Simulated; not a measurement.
Geometry optimisation, DFT PBE, scalar-relativistic, plane waves, PAW.

Input file:

```yaml
crystal:
  lattice:
    - [-3.073514, -5.323482, 0.0]
    - [4.610271, -2.661741, 0.0]
    - [0.0, 0.0, 5.045248]
  atoms:
    - { symbol: Si, position: [0.5, 0.3333333, 0.4996024] }
    - { symbol: Si, position: [0.5, 0.6666667, 0.9996024] }
    - { symbol: C, position: [0.5, 0.3333333, 0.8753976] }
    - { symbol: C, position: [0.5, 0.6666667, 0.3753976] }
    - { symbol: Si, position: [0.25, 0.8333333, 0.4996024] }
    - { symbol: Si, position: [0.25, 0.1666667, 0.9996024] }
    - { symbol: C, position: [0.25, 0.8333333, 0.8753976] }
    - { symbol: C, position: [0.25, 0.1666667, 0.3753976] }
    - { symbol: Si, position: [0.0, 0.3333333, 0.4996024] }
    - { symbol: Si, position: [0.0, 0.6666667, 0.9996024] }
    - { symbol: C, position: [0.0, 0.3333333, 0.8753976] }
    - { symbol: C, position: [0.0, 0.6666667, 0.3753976] }
    - { symbol: Si, position: [0.75, 0.8333333, 0.4996024] }
    - { symbol: Si, position: [0.75, 0.1666667, 0.9996024] }
    - { symbol: C, position: [0.75, 0.8333333, 0.8753976] }
    - { symbol: C, position: [0.75, 0.1666667, 0.3753976] }
    - { symbol: Cu, position: [0.0112364, 0.0007948, 0.6920699], spin: 1.0 }
magnetization:
  spin_polarized: true
basis:
  ecutwfc: 420.0
kpoints:
  mp_grid: { grid: [2, 2, 2] }
hamiltonian:
  xc: pbe
  pseudopotentials: { kind: paw, paw: { folder: soft_1 } }
scf:
  occupations: { method: fermi_dirac, width: 0.05 }
  lower_state_search: "off"
relax:
  f_tol: 0.08
  max_steps: 25
  adjacent_minimum: "off"
```

Launched with:

```bash
$ dft run input.yaml --threads 1 --pin off --max-ram 3072MiB --backend cpu --events-out ev --progress --plain --runs-dir out
```

Q: Where does it end, and by what steps?

A: It converged. Limits of this set-up: coarse k mesh, a small cell, in which the defect meets its images. After 5 steps the energy has fallen by 1.723 eV; Cu17 moved furthest, 0.39 Å.

| step | energy less start (eV) | largest force component (eV/Å) | accepted |
| --- | --- | --- | --- |
| 0 | 0.0000 | 4.211 | yes |
| 1 | -1.1663 | 1.844 | yes |
| 2 | -1.5026 | 1.268 | yes |
| 3 | -1.6871 | 0.429 | yes |
| 4 | -1.7207 | 0.095 | yes |
| 5 | -1.7229 | 0.013 | yes |

```xyz
17
Lattice="-3.0735 -5.3235 0.0000 4.6103 -2.6617 0.0000 0.0000 0.0000 5.0452" Properties=species:S:1:pos:R:3
Si -0.006 -3.550 2.499
Si 1.518 -4.431 5.026
C 0.017 -3.564 4.353
C 1.507 -4.423 1.828
Si 3.036 -3.598 2.460
Si -0.021 -1.888 5.083
C 2.999 -3.596 4.395
C 0.007 -1.809 1.864
Si 1.571 -0.911 2.452
Si 2.999 -1.737 5.097
C 1.574 -0.914 4.389
C 3.093 -1.790 1.867
Si 1.556 -6.160 2.460
Si -1.454 -4.368 5.083
C 1.535 -6.132 4.396
C -1.507 -4.430 1.865
Cu -0.015 0.004 3.872
```

Whether the end is a true minimum wasn't checked by a vibrational analysis.

The run took 39 s on 1 thread of Intel(R) Xeon(R) Platinum 8488C (Sapphire Rapids), on a shared host, peak memory 0.56 GiB.
